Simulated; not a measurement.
# CH₇Cl₂GaOSi: one molecule under many settings, part 2 of 2

Gaussian basis; the settings change from run to run.

### Step 7. SVWN5/def2-mTZVPP

Set apart from the defaults: high accuracy.

Contents of in.yaml:

```yaml
crystal:
  periodic: [false, false, false]
  atoms:
    - {symbol: C, position_ang: [-0.635983, -2.184020, 0.490106]}
    - {symbol: Ga, position_ang: [-0.771246, -0.296102, 0.950802]}
    - {symbol: Cl, position_ang: [-2.291013, 0.955943, 0.024642]}
    - {symbol: Cl, position_ang: [-0.165378, 0.425224, 2.923142]}
    - {symbol: O, position_ang: [0.883267, 0.663612, 0.078810]}
    - {symbol: Si, position_ang: [0.866327, 1.585979, -1.345937]}
    - {symbol: H, position_ang: [-0.693099, -2.312147, -0.591710]}
    - {symbol: H, position_ang: [-1.458753, -2.736221, 0.946764]}
    - {symbol: H, position_ang: [0.305597, -2.595989, 0.854562]}
    - {symbol: H, position_ang: [1.333600, 1.038803, 0.847394]}
    - {symbol: H, position_ang: [2.285379, 1.791734, -1.722587]}
    - {symbol: H, position_ang: [0.159222, 0.743367, -2.327243]}
    - {symbol: H, position_ang: [0.202679, 2.884917, -1.114044]}
basis:
  gaussian: {orbitals: def2-mTZVPP}
hamiltonian: {xc: {name: SVWN5}}
accuracy: high
```

Command:

```sh
$ dft run in.yaml --threads 4 --pin off --events-out ev --progress --plain --max-ram 11315MiB
```

Log:

```text
Functional definition: SVWN5
  name "SVWN5"
  cite "Dirac, Proc. Camb. Phil. Soc. 26, 376 (1930) doi:10.1017/S0305004100016108"
  cite "Slater, Phys. Rev. 81, 385 (1951) doi:10.1103/PhysRev.81.385"
  cite "Vosko, Wilk & Nusair, Can. J. Phys. 58, 1200 (1980) doi:10.1139/p80-159"
  exchange = slater_x
  correlation = vwn5_c
3964 factors; integrals over basis functions are off by at most 2.3e-8 eV
mean field evaluation 1: about -88271.4839 eV, gradient 9.1e1 eV
mean field evaluation 2: about -88234.8665 eV, gradient 1.6e2 eV
mean field evaluation 4: about -88285.6433 eV, gradient 1.5e1 eV
mean field evaluation 8: about -88286.0227 eV, gradient 7.3e-1 eV
mean field evaluation 16: about -88286.0237 eV, gradient 1.2e-4 eV
mean field -88286.02371492 eV, -3244.4515291072 hartree, gradient 7.8e-8 eV, S^2 0.000000; 0 other end points of the search recorded, 0 dependent functions left out
reference -88286.02371949 eV, -3244.4515292750 hartree; 50, 50 occupied and 145, 145 virtual orbitals, 3964 factors
Total energy: -88286.02371949 eV, -3244.4515292750 hartree
```

Wall time 7.5 s (4 threads of Arm Neoverse V2, shared host); peak memory 0.99 GiB.

### Step 8. PBE-QIDH/cc-pVDZ

Set apart from the defaults: unrestricted orbitals, the search for lower states set to off.

Changes to in.yaml since step 7:

```diff
@@ -17,4 +17,6 @@
 basis:
-  gaussian: {orbitals: def2-mTZVPP}
-hamiltonian: {xc: {name: SVWN5}}
-accuracy: high
+  gaussian: {orbitals: cc-pVDZ}
+magnetization: {spin_polarized: true, initial_magnetization: 0}
+hamiltonian: {xc: {name: PBE-QIDH}}
+scf: {lower_state_search: off}
+output: {forces: true}
```

Launched as before.

Log:

```text
Functional definition: PBE-QIDH
  name "PBE-QIDH"
  cite "Brémond, Sancho-García, Pérez-Jiménez & Adamo, J. Chem. Phys. 141, 031101 (2014) doi:10.1063/1.4890314"
  cite "Perdew, Burke & Ernzerhof, Phys. Rev. Lett. 77, 3865 (1996) doi:10.1103/PhysRevLett.77.3865"
  parameter a = 3^(-1/3)
  parameter c = 1/3
  exchange = (1 - a)*pbe_x + a*exact_x
  correlation = (1 - c)*pbe_c + c*(mp2_os + mp2_ss)
these checks for a lower state are left out or cut short: starts, cluster_reference, orbital_swaps, neighbouring_geometries, increment
1455 factors; integrals over basis functions are off by at most 1.1e-3 eV
mean field evaluation 1: about -88449.7233 eV, gradient 2.9e1 eV
mean field evaluation 2: about -88449.7804 eV, gradient 2.9e1 eV
mean field evaluation 4: about -88453.3665 eV, gradient 2.7e0 eV
mean field evaluation 8: about -88453.4013 eV, gradient 3.5e-2 eV
mean field evaluation 16: about -88453.4013 eV, gradient 5.6e-6 eV
mean field -88453.40133515 eV, -3250.6025431980 hartree, gradient 5.6e-6 eV, S^2 0.000000; 0 other end points of the search recorded, 0 dependent functions left out
26 core orbitals not correlated: weight in the atoms' cores, before any rotation towards them, 1.000 or more for the frozen orbitals, at most 0.000 for the correlated occupied ones
reference -88453.40134910 eV, -3250.6025437105 hartree; 24, 24 occupied and 94, 94 virtual orbitals, 1455 factors
second order -24.60400768 eV of doubles, -0.00000000 eV of singles
the calculation of the forces begins
Total energy: -88461.60268499 eV, -3250.9039372455 hartree
Atom 0 at    -0.635983    -2.184020     0.490106 Å, force    -0.016604     0.301660     0.069208 eV/Å
Atom 1 at    -0.771246    -0.296102     0.950802 Å, force     0.071199    -0.139670    -0.032627 eV/Å
Atom 2 at    -2.291013     0.955943     0.024642 Å, force    -0.039675     0.033924    -0.018580 eV/Å
Atom 3 at    -0.165378     0.425224     2.923142 Å, force     0.000473     0.014964     0.042533 eV/Å
Atom 4 at     0.883267     0.663612     0.078810 Å, force    -0.137343    -0.619143     0.861303 eV/Å
Atom 5 at     0.866327     1.585979    -1.345937 Å, force     0.039520     0.580051    -0.858405 eV/Å
Atom 6 at    -0.693099    -2.312147    -0.591710 Å, force    -0.012083    -0.034473    -0.205191 eV/Å
Atom 7 at    -1.458753    -2.736221     0.946764 Å, force    -0.156144    -0.110865     0.085071 eV/Å
Atom 8 at     0.305597    -2.595989     0.854562 Å, force     0.176332    -0.086331     0.068739 eV/Å
Atom 9 at     1.333600     1.038803     0.847394 Å, force     0.069857     0.045392     0.018462 eV/Å
Atom 10 at     2.285379     1.791734    -1.722587 Å, force     0.048828     0.003839    -0.017488 eV/Å
Atom 11 at     0.159222     0.743367    -2.327243 Å, force    -0.021013    -0.033998    -0.023599 eV/Å
Atom 12 at     0.202679     2.884917    -1.114044 Å, force    -0.023347     0.044650     0.010574 eV/Å
Dipole moment:     0.721682     0.002240    -0.575605 e Å
Checks for a lower state left out: starts, cluster_reference, orbital_swaps, neighbouring_geometries, increment
```

Run time: 20 s. Hardware: 4 threads of Arm Neoverse V2, shared host; peak memory 0.94 GiB.

Largest force 1.070 eV/Å, dipole 4.43 D, ⟨S²⟩ 0.000.

### Step 9. BHLYP/x2c-TZVPPall

Options: density fitting with def2-universal-jkfit, a point charge of 0.50 e beside it, D3(BJ) with three-body dispersion, high accuracy.

Changes to in.yaml since step 8:

```diff
@@ -17,6 +17,4 @@
 basis:
-  gaussian: {orbitals: cc-pVDZ}
-magnetization: {spin_polarized: true, initial_magnetization: 0}
-hamiltonian: {xc: {name: PBE-QIDH}}
-scf: {lower_state_search: off}
-output: {forces: true}
+  gaussian: {orbitals: x2c-TZVPPall, fitting: {mean_field: def2-universal-jkfit}, point_charges: [{charge: 0.50, position_ang: [5.950, -0.678, -0.197]}]}
+hamiltonian: {xc: {name: BHLYP}, dispersion: d3bjatm}
+accuracy: high
```

The command is unchanged.

Log:

```text
Functional definition: BHLYP
  name "BHLYP"
  cite "Becke, J. Chem. Phys. 98, 1372 (1993) doi:10.1063/1.464304"
  cite "Becke, Phys. Rev. A 38, 3098 (1988) doi:10.1103/PhysRevA.38.3098"
  cite "Lee, Yang & Parr, Phys. Rev. B 37, 785 (1988) doi:10.1103/PhysRevB.37.785"
  parameter a = 0.5
  exchange = (1 - a)*b88_x + a*exact_x
  correlation = lyp_c
928 factors; integrals over basis functions are off by at most 1.4e0 eV
mean field evaluation 1: about -89110.0038 eV, gradient 6.1e1 eV
mean field evaluation 2: about -89109.7272 eV, gradient 6.4e1 eV
mean field evaluation 4: about -89116.6590 eV, gradient 2.1e0 eV
mean field evaluation 8: about -89116.6689 eV, gradient 5.1e-2 eV
mean field evaluation 16: about -89116.6689 eV, gradient 4.1e-6 eV
mean field -89116.66892467 eV, -3274.9771775340 hartree, gradient 8.9e-8 eV, S^2 0.000000; 0 other end points of the search recorded, 0 dependent functions left out
reference -89116.66896130 eV, -3274.9771788801 hartree; 50, 50 occupied and 284, 284 virtual orbitals, 928 factors
Total energy: -89117.22891419 eV, -3274.9977567690 hartree
Relativity: scalar
```

It took 12 s on 4 threads of Arm Neoverse V2, shared host; peak memory 0.89 GiB.

### Step 10. PBE0-DH/aug-cc-pVDZ

Options: charge +1, multiplicity 2, atoms shaken by 0.03 Å, a point charge of 2.00 e beside it.

Contents of in.yaml:

```yaml
crystal:
  periodic: [false, false, false]
  atoms:
    - {symbol: C, position_ang: [-0.601581, -2.221699, 0.478328]}
    - {symbol: Ga, position_ang: [-0.825454, -0.301722, 0.967156]}
    - {symbol: Cl, position_ang: [-2.259486, 0.912661, 0.003981]}
    - {symbol: Cl, position_ang: [-0.178503, 0.411516, 2.914669]}
    - {symbol: O, position_ang: [0.850011, 0.679275, 0.021696]}
    - {symbol: Si, position_ang: [0.891836, 1.549938, -1.350934]}
    - {symbol: H, position_ang: [-0.694577, -2.279142, -0.605153]}
    - {symbol: H, position_ang: [-1.471494, -2.705785, 0.981503]}
    - {symbol: H, position_ang: [0.262000, -2.602922, 0.850321]}
    - {symbol: H, position_ang: [1.350255, 1.009794, 0.808524]}
    - {symbol: H, position_ang: [2.248812, 1.755351, -1.738292]}
    - {symbol: H, position_ang: [0.120919, 0.754275, -2.316322]}
    - {symbol: H, position_ang: [0.219696, 2.914161, -1.093888]}
basis:
  gaussian: {orbitals: aug-cc-pVDZ, point_charges: [{charge: 2.00, position_ang: [5.050, -0.916, 0.985]}]}
total_charge: 1
magnetization: {spin_polarized: true, initial_magnetization: 1}
hamiltonian: {xc: {name: PBE0-DH}}
output: {forces: true}
```

Launched as before.

Log:

```text
Functional definition: PBE0-DH
  name "PBE0-DH"
  cite "Brémond & Adamo, J. Chem. Phys. 135, 024106 (2011) doi:10.1063/1.3604569"
  cite "Perdew, Burke & Ernzerhof, Phys. Rev. Lett. 77, 3865 (1996) doi:10.1103/PhysRevLett.77.3865"
  parameter a = 1/2
  parameter c = 1/8
  exchange = (1 - a)*pbe_x + a*exact_x
  correlation = (1 - c)*pbe_c + c*(mp2_os + mp2_ss)
2262 factors; integrals over basis functions are off by at most 1.1e-3 eV
mean field evaluation 1: about -88444.2963 eV, gradient 5.4e1 eV
mean field evaluation 2: about -88444.2990 eV, gradient 5.4e1 eV
mean field evaluation 4: about -88456.3407 eV, gradient 1.1e1 eV
mean field evaluation 8: about -88457.1895 eV, gradient 9.6e-1 eV
mean field evaluation 16: about -88457.2935 eV, gradient 9.7e-2 eV
mean field evaluation 32: about -88457.2938 eV, gradient 5.4e-5 eV
mean field -88457.29380023 eV, -3250.7455886512 hartree, gradient 4.6e-6 eV, S^2 0.769835; 6 other end points of the search recorded, 0 dependent functions left out
26 core orbitals not correlated: weight in the atoms' cores, before any rotation towards them, 1.000 or more for the frozen orbitals, at most 0.000 for the correlated occupied ones
reference -88457.29384981 eV, -3250.7455904731 hartree; 24, 23 occupied and 176, 177 virtual orbitals, 2262 factors
second order -28.76281303 eV of doubles, -0.00000000 eV of singles
the calculation of the forces begins
mean field evaluation 64: about -88457.2938 eV, gradient 4.6e-6 eV
Total energy: -88460.88920144 eV, -3250.8777172085 hartree
Atom 0 at    -0.601581    -2.221699     0.478328 Å, force    -3.621991    -0.665981    -1.173742 eV/Å
Atom 1 at    -0.825454    -0.301722     0.967156 Å, force     0.337279     1.568552     0.776571 eV/Å
Atom 2 at    -2.259486     0.912661     0.003981 Å, force    -0.543750    -0.132060    -0.356242 eV/Å
Atom 3 at    -0.178503     0.411516     2.914669 Å, force     0.111646    -0.535112    -0.383256 eV/Å
Atom 4 at     0.850011     0.679275     0.021696 Å, force     0.976769    -2.421290     4.756651 eV/Å
Atom 5 at     0.891836     1.549938    -1.350934 Å, force    -2.063638     3.682654    -3.334634 eV/Å
Atom 6 at    -0.694577    -2.279142    -0.605153 Å, force    -0.012292     0.270642    -0.233523 eV/Å
Atom 7 at    -1.471494    -2.705785     0.981503 Å, force     0.254953     0.505102    -0.181209 eV/Å
Atom 8 at     0.262000    -2.602922     0.850321 Å, force     3.092440    -0.837161     1.360602 eV/Å
Atom 9 at     1.350255     1.009794     0.808524 Å, force    -1.027295    -0.068143    -0.954749 eV/Å
Atom 10 at     2.248812     1.755351    -1.738292 Å, force     1.413720    -0.080150    -0.171121 eV/Å
Atom 11 at     0.120919     0.754275    -2.316322 Å, force     0.000957    -0.266454    -0.090226 eV/Å
Atom 12 at     0.219696     2.914161    -1.093888 Å, force     0.470277    -0.908338    -0.078367 eV/Å
Dipole moment:    -0.398602    -0.470301    -0.490389 e Å
```

Wall time 1.8 min (4 threads of Arm Neoverse V2, shared host); peak memory 1.7 GiB.

Largest force 5.426 eV/Å, ⟨S²⟩ 0.770.

### Step 11. The runs in one table

| level | charge | multiplicity | geometry | functions | energy (eV) | time |
| --- | --- | --- | --- | --- | --- | --- |
| B3LYP/x2c-TZVPPall | 0 | 1 | relaxed | 334 | -89122.636 | 7 s |
| BHLYP/def2-SVP | 0 | 1 | relaxed | 149 | -88482.797 | 6 s |
| HF/aug-pcseg-2 | 0 | 1 | relaxed | 462 | -88390.075 | 11 s |
| r2SCANh/def2-TZVP | 0 | 1 | relaxed, point charge | 263 | -88502.188 | 45 s |
| SPW92/6-31G* | 0 | 1 | relaxed | 136 | -88273.900 | 6.5 s |
| SVWN5/def2-mTZVPP | 0 | 1 | relaxed | 195 | -88286.024 | 7.5 s |
| PBE-QIDH/cc-pVDZ | 0 | 1 | relaxed | 144 | -88461.603 | 20 s |
| BHLYP/x2c-TZVPPall | 0 | 1 | relaxed, point charge | 334 | -89117.229 | 12 s |
| PBE0-DH/aug-cc-pVDZ | 1 | 2 | shaken, point charge | 226 | -88460.889 | 1.8 min |

### Step 12. What came out

What follows sums up all 2 parts.

| quantity | value |
| --- | --- |
| runs | 9 |
| quickest | BHLYP/def2-SVP, 6 s |
| slowest | PBE0-DH/aug-cc-pVDZ, 1.8 min |
| spread of total energies, same state and geometry | 848.7 eV |
| dipole, same state and geometry | 4.27 to 4.43 D |

Run time spans a factor of 18, from BHLYP/def2-SVP to PBE0-DH/aug-cc-pVDZ. The jobs differ in tasks and options as well as level. The totals spread over 849 eV; they can't be compared across methods or bases. Some of these runs are scalar-relativistic and others not, which shifts the totals of all-electron atoms past neon by several eV an atom and more; core potentials, where a basis has them, take the core out of the total altogether. At the PBE0-D4/def2-TZVP geometry and in the same state, the sound runs without point charges leave forces up to 1.07 eV/Å (PBE-QIDH/cc-pVDZ). At that geometry and state the dipole changes by 4 % between the lowest and highest value.
